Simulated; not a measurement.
# Cs: a test of stability by relaxation, part 3 of 4

Aim: for Cs, relax the cell, break the symmetry and see whether a relaxation comes back and disturb the structure and relax it again.

DFT r2SCAN, scalar-relativistic, plane waves, PAW.

## (4) The reference: the undisturbed cell on the scan's mesh

Input file input.yaml:

```yaml
crystal:
  lattice:
    - [-3.3049822994, 0.0, -4.325768765]
    - [-2.8557581335, 0.0, 4.6383318436]
    - [0.0, 9.0017713646, 0.0]
  atoms:
    - { symbol: Cs, position: [0.5, 0.0, 0.5] }
    - { symbol: Cs, position: [1.0, 0.5, 0.0] }
basis:
  ecutwfc: 500
kpoints:
  mp_grid: { grid: [8, 8, 4] }
hamiltonian:
  xc: r2scan
scf:
  occupations: { method: gaussian, width: 0.15 }
output:
  forces: true
  stress: true
  eigenvalues: true
  write_density: true
  write_potential: true
  elf: true
  volumetric_format: npy
```

Launch:

```
$ dft run input.yaml --threads 1 --pin off --max-ram 2560MiB --backend cpu --events-out ev --progress --plain --runs-dir out
```

Standard output:

```text
Warning: RAYON_NUM_THREADS=1 ignored (pool sized by the plan → 1); use --threads N
Engine: dft, aarch64-unknown-linux-gnu
Pseudopotentials: kind: paw
Pseudopotential: Cs, paw, valence charge 9, recommended cutoff 500 eV (meta_gga), Cs.paw
Functional definition: r2SCAN
  parameter k0 = 0.174
  parameter k1 = 0.065
  parameter a1 = 4.9479
  exchange = r2scan_x(k0 = k0, k1 = k1, a1 = a1)
  correlation = r2scan_c
Crystal: 2 atoms, lattice volume = 249.196 Å³
Basis set: ecut = 500 eV, 6287 PW (Γ), exchange–correlation on 160×160×288 points (64 copies of the dense FFT grid, shifted against one another)
Bands: 13, of which v1, the nominal top of the filled ones, is band 9 counted from 1 (8 counted from 0)
Symmetry: 8 space group operations
Space group: C2/m (ITA 12), of the structure as read, at distance tolerance 6.3e-5 Å
k-points: 102 of 256
Non-local potential: Cs, projectors of the file, l = 0: 3, l = 1: 2, l = 2: 2, l = 3: 2
PAW form: soft (Blöchl's): semilocal exchange-correlation on the pseudo side does not see the compensation charge
PAW frozen core: Cs, regenerated for the run's functional (the file was generated under x = pbe(κ = 0.804, μ = 0.2195149727645171), c = pbe(β = 0.06672455060314922))
PAW one-centre angular grid: Cs, 302 points (default); XC on 160 Gauss nodes
Initial density: superposition of atomic densities (neutral atoms: chi_scale 0, normalization atom), corrected by the library's trained network
Initial wavefunctions: pseudopotential atomic-orbital guess
Functional: x = r2scan, c = r2scan; τ floored in thin density (d = 2e-4 eV/Å³)
SCF iter   1: F=—  HF=-11371.855956 eV  |F-HF|=—  |Δ(HF+E_count)|=         —  Δρ=2.07e-3  dr2=1.04e-2  dr2_τ=3.02e-4  ethr=1.77e-3  ⟨swp⟩=6.4  Hψ=8694  notcnv=0
preconditioner: auto → Kerker (q_TF=auto, 1.761 Å⁻¹)  [metal: Δε(μ)=0.009 eV  Ē_g=1.738 eV  σ=0.150 eV  W_gap=0.03  n_scr=22 (ndim 8)  ℏωp=3.3 eV  f_vac=0.000  D(μ)=2.55/eV (n_scr^D=6)]
SCF iter   2: F=—  HF=-11371.858570 eV  |F-HF|=—  |Δ(HF+E_count)|=   2.61e-3  Δρ=1.06e-3  dr2=2.63e-3  dr2_τ=1.86e-4  ethr=5.77e-5  ⟨swp⟩=2.0  Hψ=3423  notcnv=0  defer=1
SCF iter   3: F=—  HF=-11371.860032 eV  |F-HF|=—  |Δ(HF+E_count)|=   1.46e-3  Δρ=2.16e-4  dr2=1.99e-4  dr2_τ=1.64e-5  ethr=1.46e-5  ⟨swp⟩=2.1  Hψ=2109  notcnv=0  defer=1
SCF iter   4: F=—  HF=-11371.860226 eV  |F-HF|=—  |Δ(HF+E_count)|=   1.95e-4  Δρ=6.32e-5  dr2=2.40e-5  dr2_τ=6.90e-7  ethr=1.11e-6  ⟨swp⟩=2.0  Hψ=2263  notcnv=0  defer=1
SCF iter   5: F=—  HF=-11371.860242 eV  |F-HF|=—  |Δ(HF+E_count)|=   1.55e-5  Δρ=8.85e-6  dr2=7.17e-7  dr2_τ=5.35e-9  ethr=1.33e-7  ⟨swp⟩=2.0  Hψ=2099  notcnv=0  defer=1
SCF iter   6: F=-11371.860241 eV  HF=-11371.860241 eV  |F-HF|=9.38e-8  |Δ(HF+E_count)|=   7.59e-7  Δρ=2.34e-6  dr2=1.94e-8  dr2_τ=4.04e-10  ethr=5.56e-10  ⟨swp⟩=12.7  Hψ=11989  notcnv=0
SCF 1 converged in 6 iterations: F = -11371.860241 eV  dr2 = 1.94e-8
SCF converged after 6 iterations
Free energy (F): -11371.860241 eV
Harris-Foulkes:  -11371.860241 eV  (|F-HF|=9.38e-8)
Internal energy: -11371.831858 eV  (E = F + TS)
E sigma→0 (E₀):  -11371.846049 eV
Entropy (-TS):   -0.028383 eV (-14.191 meV/atom)
Fermi energy:    1.989333 eV
--- Per-component energies (eV) ---
  E_band       = -200.026358
  E_kinetic    = 281.449285
  E_local      = -815.322558  (includes V_loc(G=0)·N_el)
  E_nonlocal   = 58.514625
  E_hartree    = 286.185013
  E_xc         = -321.641139
  E_vxc        = -271.074762  (∫ρ·V_xc dr)
  E_paw        = -10186.602373  (= ΣΔE_a)
  E_vpaw       = -39.581413  (= ΣTr[D̂ρ^β])
  E_aug_tail   = -0.000000  (compensation charges beyond the density's cutoff)
  E_vtau       = 13.616769  (kinetic-family band-sum trace: ∫τ·v_τ [+ j·A + Jᵃ·Aᵃ] dr)
  E_ewald      = -674.514468
  E_core_change = 0.099758  (= ΣΔE_core)
  E_smearing   = -0.028383  (= −TS)
  E_closure    = -0.000000  (closes the sum)
  Σ components = -11371.860241   (vs F -11371.860241, Δ=0.00e0)
--- Forces (eV/Å), atoms counted from 1 ---
  atom   1  Cs    -0.00000000    -0.00000000    -0.00000000
  atom   2  Cs    -0.00000000     0.00000000    -0.00000000
  max |Σ_I F_I| component: 2.37e-29 eV/Å
--- Stress (GPa, compression-positive) ---
       -0.020142       0.000000       0.001024
        0.000000      -0.014405       0.000000
        0.001024       0.000000      -0.011095
  P = ⅓ Tr σ = -0.0152 GPa (-0.152 kbar)
--- Band table (eV; the first three rows and the last of 102) ---
  k-point 0: bands = ["-22.8505", "-22.8456", "-9.3465", "-9.2727", "-9.2408", "-9.2404", "-9.2403", "-9.2392", "0.2848", "2.0958", "2.6581", "3.9336", "4.6644"]
  k-point 1: bands = ["-22.8498", "-22.8463", "-9.3314", "-9.2680", "-9.2567", "-9.2452", "-9.2401", "-9.2394", "0.4487", "1.5694", "3.1347", "4.0238", "4.4488"]
  k-point 2: bands = ["-22.8480", "-22.8480", "-9.2945", "-9.2945", "-9.2566", "-9.2566", "-9.2397", "-9.2397", "0.9099", "0.9099", "3.8016", "3.8016", "4.2756"]
  k-point 101: bands = ["-22.8435", "-22.8435", "-9.3326", "-9.3326", "-9.2922", "-9.2922", "-9.2783", "-9.2783", "2.6281", "2.6281", "2.6558", "2.6558", "4.1681"]
```

It took 59 s on 1 thread of Arm Neoverse V1, shared host; peak memory 1 GiB.

The maps below are laid out on this run's own conventional cell (a, b, c = 6.169, 8.975, 9.002 Å).

Density in a lattice plane of the grid's cell (edges 6.17 and 9.00 Å, at 0.250 of the third edge), which holds Cs.

Ten even steps from ' ' (-0.02 e/Å³) to '@' (1.11 e/Å³):
```
  --%%@@##@@%%--                
  ..--**%%**--..                
    ....::....                  
                                
                                
                                
                    ....::....  
                  ..--**%%**--..
                  --%%@@##@@%%--
..              ..==@@++  ++@@==
                  --%%@@##@@%%--
                  ..--**%%**--..
                    ....::....  
                                
                                
                                
    ....::....                  
  ..--**%%**--..                
  --%%@@##@@%%--                
..==@@++  ++@@==..              
```
Columns run along the first of these edges and rows up along the second, over one cell in 16 and 20 even steps from the bottom left corner. Atoms in the plane (fractional): Cs at (0.75, 0.50), Cs at (0.25, 0.00).

ELF in the same plane.

Ten even steps from ' ' (0.01) to '@' (0.89):
```
==@@@@##==##@@@@==    --==--    
..**@@@@@@@@@@**..    ==++==    
  ..++##%%##++..    ::==++==::  
      ......      ..::::::::::..
..              ..              
  ..::::::::::..      ......    
    ::==++==::    ..++##%%##++..
..    ==++==    ..**@@@@@@@@@@**
==    --==--    ==@@@@##==##@@@@
++    ::==::    ++@@@@::  ::@@@@
==    --==--    ==@@@@##==##@@@@
..    ==++==    ..**@@@@@@@@@@**
    ::==++==::    ..++##%%##++..
  ..::::::::::..      ......    
..              ..              
      ......      ..::::::::::..
  ..++##%%##++..    ::==++==::  
..**@@@@@@@@@@**..    ==++==    
==@@@@##==##@@@@==    --==--    
++@@@@::  ::@@@@++    ::==::    
```
Columns run along the first of these edges and rows up along the second, over one cell in 16 and 20 even steps from the bottom left corner. Atoms in the plane (fractional): Cs at (0.75, 0.50), Cs at (0.25, 0.00).

Both are smooth fields of the valence electrons: close to the nuclei they are not physical.

The cell is repeated 2 times, 2 atoms in all. The reference gives a free energy of -11371.8602 eV, pressure -0.02 GPa, largest force 0.000 eV/Å and gap on the mesh none (metal).

## (5) Breaking the symmetry

All atoms moved at random, sigma 0.1 Å a component. Displacements in the unstrained cell, with the mean shift removed:

```csv
atom,ux (Å),uy (Å),uz (Å)
Cs1,-0.001,0.029,-0.021
Cs2,0.001,-0.029,0.021
```

## (6) Single point of the disturbed structure

Input file input.yaml:

```yaml
crystal:
  lattice:
    - [-3.3049822994, 0.0, -4.325768765]
    - [-2.8557581335, 0.0, 4.6383318436]
    - [0.0, 9.0017713646, 0.0]
  atoms:
    - { symbol: Cs, position: [0.5022845874, -0.00237922, 0.5032290348] }
    - { symbol: Cs, position: [0.9977154126, 0.50237922, -0.0032290348] }
basis:
  ecutwfc: 500
kpoints:
  mp_grid: { grid: [8, 8, 4] }
hamiltonian:
  xc: r2scan
scf:
  occupations: { method: gaussian, width: 0.15 }
output:
  forces: true
  stress: true
  eigenvalues: true
```

Launch:

```
$ dft run input.yaml --threads 1 --pin off --max-ram 2560MiB --backend cpu --events-out ev --progress --plain --runs-dir out
```

Standard output, cut to the lines that bear on the results:

```text
Warning: RAYON_NUM_THREADS=1 ignored (pool sized by the plan → 1); use --threads N
[...]
Pseudopotentials: kind: paw
Pseudopotential: Cs, paw, valence charge 9, recommended cutoff 500 eV (meta_gga), Cs.paw
Functional definition: r2SCAN
[...]
Crystal: 2 atoms, lattice volume = 249.196 Å³
Basis set: ecut = 500 eV, 6287 PW (Γ), exchange–correlation on 160×160×288 points (64 copies of the dense FFT grid, shifted against one another)
[...]
  atom   1  Cs    -0.00003023    -0.01653608     0.00051539
  atom   2  Cs     0.00003023     0.01653608    -0.00051539
[...]
--- Stress (GPa, compression-positive) ---
       -0.019431       0.000004       0.001019
        0.000004      -0.013386      -0.000100
        0.001019      -0.000100      -0.010528
  P = ⅓ Tr σ = -0.0144 GPa (-0.144 kbar)
--- Band table (eV; the first three rows and the last of 132) ---
  k-point 0: bands = ["-22.8507", "-22.8458", "-9.3469", "-9.2730", "-9.2410", "-9.2406", "-9.2405", "-9.2394", "0.2847", "2.0957", "2.6582", "3.9330", "4.6657"]
[...]
```

Wall time 61 s (1 thread of Arm Neoverse V1, shared host); peak memory 1.1 GiB.

## (7) The reference: the undisturbed cell on the scan's mesh

Input file input.yaml:

```yaml
crystal:
  lattice:
    - [3.0803702165, -4.5008856823, -0.1562815393]
    - [3.0803702165, 4.5008856823, -0.1562815393]
    - [-2.8557581335, 0.0, 4.6383318436]
  atoms:
    - { symbol: Cs, position: [0.0, 0.0, 0.5] }
basis:
  ecutwfc: 500
kpoints:
  mp_grid: { grid: [8, 8, 8] }
hamiltonian:
  xc: r2scan
scf:
  occupations: { method: gaussian, width: 0.15 }
output:
  forces: true
  stress: true
  eigenvalues: true
  write_density: true
  write_potential: true
  elf: true
  volumetric_format: npy
```

Launch:

```
$ dft run input.yaml --threads 1 --pin off --max-ram 2560MiB --backend cpu --events-out ev --progress --plain --runs-dir out
```

Standard output:

```text
Warning: RAYON_NUM_THREADS=1 ignored (pool sized by the plan → 1); use --threads N
Engine: dft, aarch64-unknown-linux-gnu
Pseudopotentials: kind: paw
Pseudopotential: Cs, paw, valence charge 9, recommended cutoff 500 eV (meta_gga), Cs.paw
Functional definition: r2SCAN
  parameter k0 = 0.174
  parameter k1 = 0.065
  parameter a1 = 4.9479
  exchange = r2scan_x(k0 = k0, k1 = k1, a1 = a1)
  correlation = r2scan_c
Crystal: 1 atoms, lattice volume = 124.598 Å³
Basis set: ecut = 500 eV, 3135 PW (Γ), exchange–correlation on 160×160×160 points (64 copies of the dense FFT grid, shifted against one another)
Bands: 9, of which v1, the nominal top of the filled ones, is band 5 counted from 1 (4 counted from 0)
Symmetry: 4 space group operations
Space group: C2/m (ITA 12), of the structure as read, at distance tolerance 5.0e-5 Å
k-points: 150 of 512
Non-local potential: Cs, projectors of the file, l = 0: 3, l = 1: 2, l = 2: 2, l = 3: 2
PAW form: soft (Blöchl's): semilocal exchange-correlation on the pseudo side does not see the compensation charge
PAW frozen core: Cs, regenerated for the run's functional (the file was generated under x = pbe(κ = 0.804, μ = 0.2195149727645171), c = pbe(β = 0.06672455060314922))
PAW one-centre angular grid: Cs, 302 points (default); XC on 160 Gauss nodes
Initial density: superposition of atomic densities (neutral atoms: chi_scale 0, normalization atom), corrected by the library's trained network
Initial wavefunctions: pseudopotential atomic-orbital guess
Functional: x = r2scan, c = r2scan; τ floored in thin density (d = 2e-4 eV/Å³)
SCF iter   1: F=—  HF=-5685.926006 eV  |F-HF|=—  |Δ(HF+E_count)|=         —  Δρ=2.05e-3  dr2=5.07e-3  dr2_τ=1.53e-4  ethr=1.77e-3  ⟨swp⟩=6.1  Hψ=11425  notcnv=0
preconditioner: auto → Kerker (q_TF=auto, 1.761 Å⁻¹)  [metal: Δε(μ)=0.034 eV  Ē_g=2.844 eV  σ=0.150 eV  W_gap=0.13  n_scr=12 (ndim 8)  ℏωp=3.3 eV  f_vac=0.000  D(μ)=1.52/eV (n_scr^D=12)]
SCF iter   2: F=—  HF=-5685.927582 eV  |F-HF|=—  |Δ(HF+E_count)|=   1.58e-3  Δρ=1.07e-3  dr2=1.32e-3  dr2_τ=9.28e-5  ethr=5.64e-5  ⟨swp⟩=2.0  Hψ=3887  notcnv=0  defer=4
SCF iter   3: F=—  HF=-5685.928291 eV  |F-HF|=—  |Δ(HF+E_count)|=   7.09e-4  Δρ=2.06e-4  dr2=9.23e-5  dr2_τ=7.23e-6  ethr=1.47e-5  ⟨swp⟩=2.0  Hψ=2217  notcnv=0  defer=4
SCF iter   4: F=—  HF=-5685.928376 eV  |F-HF|=—  |Δ(HF+E_count)|=   8.54e-5  Δρ=5.95e-5  dr2=1.14e-5  dr2_τ=2.69e-7  ethr=1.03e-6  ⟨swp⟩=2.0  Hψ=2036  notcnv=0  defer=4
SCF iter   5: F=—  HF=-5685.928387 eV  |F-HF|=—  |Δ(HF+E_count)|=   1.08e-5  Δρ=9.45e-6  dr2=4.05e-7  dr2_τ=2.80e-9  ethr=1.27e-7  ⟨swp⟩=2.0  Hψ=1910  notcnv=0  defer=4
SCF iter   6: F=-5685.928387 eV  HF=-5685.928387 eV  |F-HF|=6.33e-8  |Δ(HF+E_count)|=   4.60e-7  Δρ=2.63e-6  dr2=1.17e-8  dr2_τ=2.93e-10  ethr=1.11e-9  ⟨swp⟩=11.3  Hψ=10508  notcnv=0
SCF 1 converged in 6 iterations: F = -5685.928387 eV  dr2 = 1.17e-8
SCF converged after 6 iterations
Free energy (F): -5685.928387 eV
Harris-Foulkes:  -5685.928387 eV  (|F-HF|=6.33e-8)
Internal energy: -5685.911374 eV  (E = F + TS)
E sigma→0 (E₀):  -5685.919880 eV
Entropy (-TS):   -0.017012 eV (-17.012 meV/atom)
Fermi energy:    1.996934 eV
--- Per-component energies (eV) ---
  E_band       = -100.004465
  E_kinetic    = 140.729487
  E_local      = -407.666731  (includes V_loc(G=0)·N_el)
  E_nonlocal   = 29.257137
  E_hartree    = 143.097447
  E_xc         = -160.820358
  E_vxc        = -135.537907  (∫ρ·V_xc dr)
  E_paw        = -5093.301002  (= ΣΔE_a)
  E_vpaw       = -19.790455  (= ΣTr[D̂ρ^β])
  E_aug_tail   = -0.000000  (compensation charges beyond the density's cutoff)
  E_vtau       = 6.808753  (kinetic-family band-sum trace: ∫τ·v_τ [+ j·A + Jᵃ·Aᵃ] dr)
  E_ewald      = -337.257234
  E_core_change = 0.049879  (= ΣΔE_core)
  E_smearing   = -0.017012  (= −TS)
  E_closure    = -0.000000  (closes the sum)
  Σ components = -5685.928387   (vs F -5685.928387, Δ=0.00e0)
--- Forces (eV/Å), atoms counted from 1 ---
  atom   1  Cs     0.00000000     0.00000000     0.00000000
  max |Σ_I F_I| component: 3.16e-30 eV/Å
--- Stress (GPa, compression-positive) ---
       -0.005025      -0.000000      -0.000026
       -0.000000      -0.021954      -0.000000
       -0.000026      -0.000000      -0.016202
  P = ⅓ Tr σ = -0.0144 GPa (-0.144 kbar)
--- Band table (eV; the first three rows and the last of 150) ---
  k-point 0: bands = ["-22.8499", "-9.2402", "-9.2400", "-9.2399", "0.2849", "4.6642", "4.7862", "4.7986", "5.4835"]
  k-point 1: bands = ["-22.8492", "-9.2561", "-9.2448", "-9.2400", "0.4499", "4.4598", "4.6156", "4.9485", "5.2601"]
  k-point 2: bands = ["-22.8474", "-9.2944", "-9.2565", "-9.2395", "0.9138", "3.8133", "4.2808", "5.3248", "5.4250"]
  k-point 149: bands = ["-22.8411", "-9.3173", "-9.3156", "-9.3100", "2.6714", "2.7336", "4.9316", "4.9369", "5.1929"]
```

Wall time 32 s (1 thread of Arm Neoverse V1, shared host); peak memory 0.73 GiB.

Axes a, b and c in the maps are those of this run's conventional cell (a, b, c = 6.169, 8.975, 9.002 Å).

Density in a lattice plane of the grid's cell (edges 6.17 and 9.00 Å, at 0.250 of the third edge), which holds Cs.

Ten even steps from ' ' (-0.03 e/Å³) to '@' (1.11 e/Å³):
```
  --%%@@##@@%%--                
  ..--**%%**--..                
    ....::....                  
                                
                                
                                
                    ....::....  
                  ..--**%%**--..
                  --%%@@##@@%%--
..              ..==@@++  ++@@==
                  --%%@@##@@%%--
                  ..--**%%**--..
                    ....::....  
                                
                                
                                
    ....::....                  
  ..--**%%**--..                
  --%%@@##@@%%--                
..==@@++  ++@@==..              
```
Columns run along the first of these edges and rows up along the second, over one cell in 16 and 20 even steps from the bottom left corner. Atoms in the plane (fractional): Cs at (0.25, 0.00), Cs at (0.75, 0.50).

ELF in the same plane.

Values, 12 rows by 8 columns:
```
0.22 0.88 0.84 0.88 0.22 0.07 0.45 0.07
0.03 0.27 0.54 0.27 0.03 0.24 0.42 0.24
0.11 0.06 0.04 0.06 0.11 0.06 0.04 0.06
0.03 0.24 0.42 0.24 0.03 0.27 0.54 0.27
0.22 0.07 0.45 0.07 0.22 0.88 0.84 0.88
0.49 0.04 0.41 0.04 0.49 0.86 0.01 0.86
0.22 0.07 0.45 0.07 0.22 0.88 0.84 0.88
0.03 0.24 0.42 0.24 0.03 0.27 0.54 0.27
0.11 0.06 0.04 0.06 0.11 0.06 0.04 0.06
0.03 0.27 0.54 0.27 0.03 0.24 0.42 0.24
0.22 0.88 0.84 0.88 0.22 0.07 0.45 0.07
0.49 0.86 0.01 0.86 0.49 0.04 0.41 0.04
```
Columns run along the first of these edges and rows up along the second, over one cell in 8 and 12 even steps from the bottom left corner. Atoms in the plane (fractional): Cs at (0.25, 0.00), Cs at (0.75, 0.50).

Both are smooth fields of the valence electrons: close to the nuclei they are not physical.

The reference gives a free energy of -5685.9284 eV, pressure -0.01 GPa, largest force 0.000 eV/Å and gap on the mesh none (metal).

## (8) A run with other settings

input.yaml, as its differences from that of step 7:

```diff
@@ -8,3 +8,3 @@
 basis:
-  ecutwfc: 500
+  ecutwfc: "20 eV"
 kpoints:
@@ -15,9 +15,6 @@
   occupations: { method: gaussian, width: 0.15 }
+  max_iter: 80
 output:
   forces: true
+  eigenvalues: true
   stress: true
-  eigenvalues: true
-  write_density: true
-  write_potential: true
-  elf: true
-  volumetric_format: npy
```

Launch:

```
$ dft run input.yaml --threads 1 --pin off --max-ram 2560MiB --backend cpu --events-out ev --progress --plain --runs-dir out
```

Standard output, cut to the lines that bear on the results:

```text
Warning: basis.ecutwfc = 20 eV is below the records' recommended 500 eV, and the density's cutoff is lower with it unless basis.ecutrho_ratio is high enough to keep the records' density cutoff: compare with a run at a higher cutoff
Warning: RAYON_NUM_THREADS=1 ignored (pool sized by the plan → 1); use --threads N
[...]
Pseudopotentials: kind: paw
Pseudopotential: Cs, paw, valence charge 9, recommended cutoff 500 eV (meta_gga), Cs.paw
Functional definition: r2SCAN
[...]
Crystal: 1 atoms, lattice volume = 124.598 Å³
[...]
SCF converged after 9 iterations
Free energy (F): -5599.408491 eV
[...]
E sigma→0 (E₀):  -5599.399689 eV
Entropy (-TS):   -0.017604 eV (-17.604 meV/atom)
Fermi energy:    3.591861 eV
[...]
--- Forces (eV/Å), atoms counted from 1 ---
  atom   1  Cs    -0.00000000     0.00000000    -0.00000000
[...]
--- Stress (GPa, compression-positive) ---
       -3.114926       0.000000      -0.043006
        0.000000      -4.141806       0.000000
       -0.043006       0.000000      -4.094191
  P = ⅓ Tr σ = -3.7836 GPa (-37.836 kbar)
--- Band table (eV; the first three rows and the last of 150) ---
  k-point 0: bands = ["-31.5127", "-5.0037", "-4.8316", "-4.8002", "2.1574", "6.1654", "6.2868", "6.3075", "6.5872"]
[...]
```

Run time: 1.3 s. Hardware: 1 thread of Arm Neoverse V1, shared host; peak memory 0.24 GiB.

## (9) A look at that input

The run converged and reported no error, with warnings (cutoff below recommended). Its log warns: «basis.ecutwfc = 20 eV is below the records' recommended 500 eV ...»

In the input, basis.ecutwfc is 20 eV. The basis cutoff is far too low: the plane waves can't represent the orbitals near the cores. The potentials' recommended cutoff is 500 eV.

The way back: set basis.ecutwfc to 500.

```csv
run,ending,energy change,pressure (GPa),gap (eV),force (eV/Å),cycles,time
step 7,converged,0,0.0,0.00,0.00,6,32 s
altered,converged,+86.52 eV/atom,-3.8,0.00,0.00,9,1.3 s
```

Changing the cutoff moves the energy by +86.52 eV/atom, and the pressure goes from 0.0 to -3.8 GPa. The lower cutoff gives the higher energy: the smaller basis describes the state less well. The log warns that the cutoff is under what these potentials recommend, so the shift is basis error.

## (10) Breaking the symmetry

Cell sheared at random, sigma 0.06. Displacements in the unstrained cell, with the mean shift removed:

```csv
atom,ux (Å),uy (Å),uz (Å)
Cs1,0.000,0.000,0.000
```

Strain (xx, yy, zz, yz, xz, xy; engineering shear): (0.0602, -0.0118, -0.0484, -0.0147, 0.1699, 0.0176).

## (11) Single point of the disturbed structure

Input file input.yaml:

```yaml
crystal:
  lattice:
    - [3.2129114285, -4.4194527193, 0.1460410408]
    - [3.2920394654, 4.475905636, 0.0798497532]
    - [-2.6336077949, -0.0592092012, 4.1714329776]
  atoms:
    - { symbol: Cs, position: [0.0, 0.0, 0.5] }
basis:
  ecutwfc: 500
kpoints:
  mp_grid: { grid: [8, 8, 8] }
hamiltonian:
  xc: r2scan
scf:
  occupations: { method: gaussian, width: 0.15 }
output:
  forces: true
  stress: true
  eigenvalues: true
```

Launch:

```
$ dft run input.yaml --threads 1 --pin off --max-ram 2560MiB --backend cpu --events-out ev --progress --plain --runs-dir out
```

Standard output, cut to the lines that bear on the results:

```text
Warning: RAYON_NUM_THREADS=1 ignored (pool sized by the plan → 1); use --threads N
[...]
Pseudopotentials: kind: paw
Pseudopotential: Cs, paw, valence charge 9, recommended cutoff 500 eV (meta_gga), Cs.paw
Functional definition: r2SCAN
[...]
Crystal: 1 atoms, lattice volume = 123.316 Å³
Basis set: ecut = 500 eV, 3129 PW (Γ), exchange–correlation on 160×180×144 points (64 copies of the dense FFT grid, shifted against one another)
[...]
Fermi energy:    2.040196 eV
[...]
--- Forces (eV/Å), atoms counted from 1 ---
  atom   1  Cs     0.00000000     0.00000000     0.00000000
[...]
--- Stress (GPa, compression-positive) ---
       -0.041059      -0.013872      -0.230939
       -0.013872      -0.044570      -0.001641
       -0.230939      -0.001641       0.116473
  P = ⅓ Tr σ = 0.0103 GPa (0.103 kbar)
--- Band table (eV; the first three rows and the last of 260) ---
  k-point 0: bands = ["-22.8371", "-9.2262", "-9.2249", "-9.2058", "0.3206", "4.3522", "4.4909", "5.0680", "5.8165"]
[...]
```

Wall time 42 s (1 thread of Arm Neoverse V1, shared host); peak memory 0.84 GiB.

(Continued in part 4 of 4.)
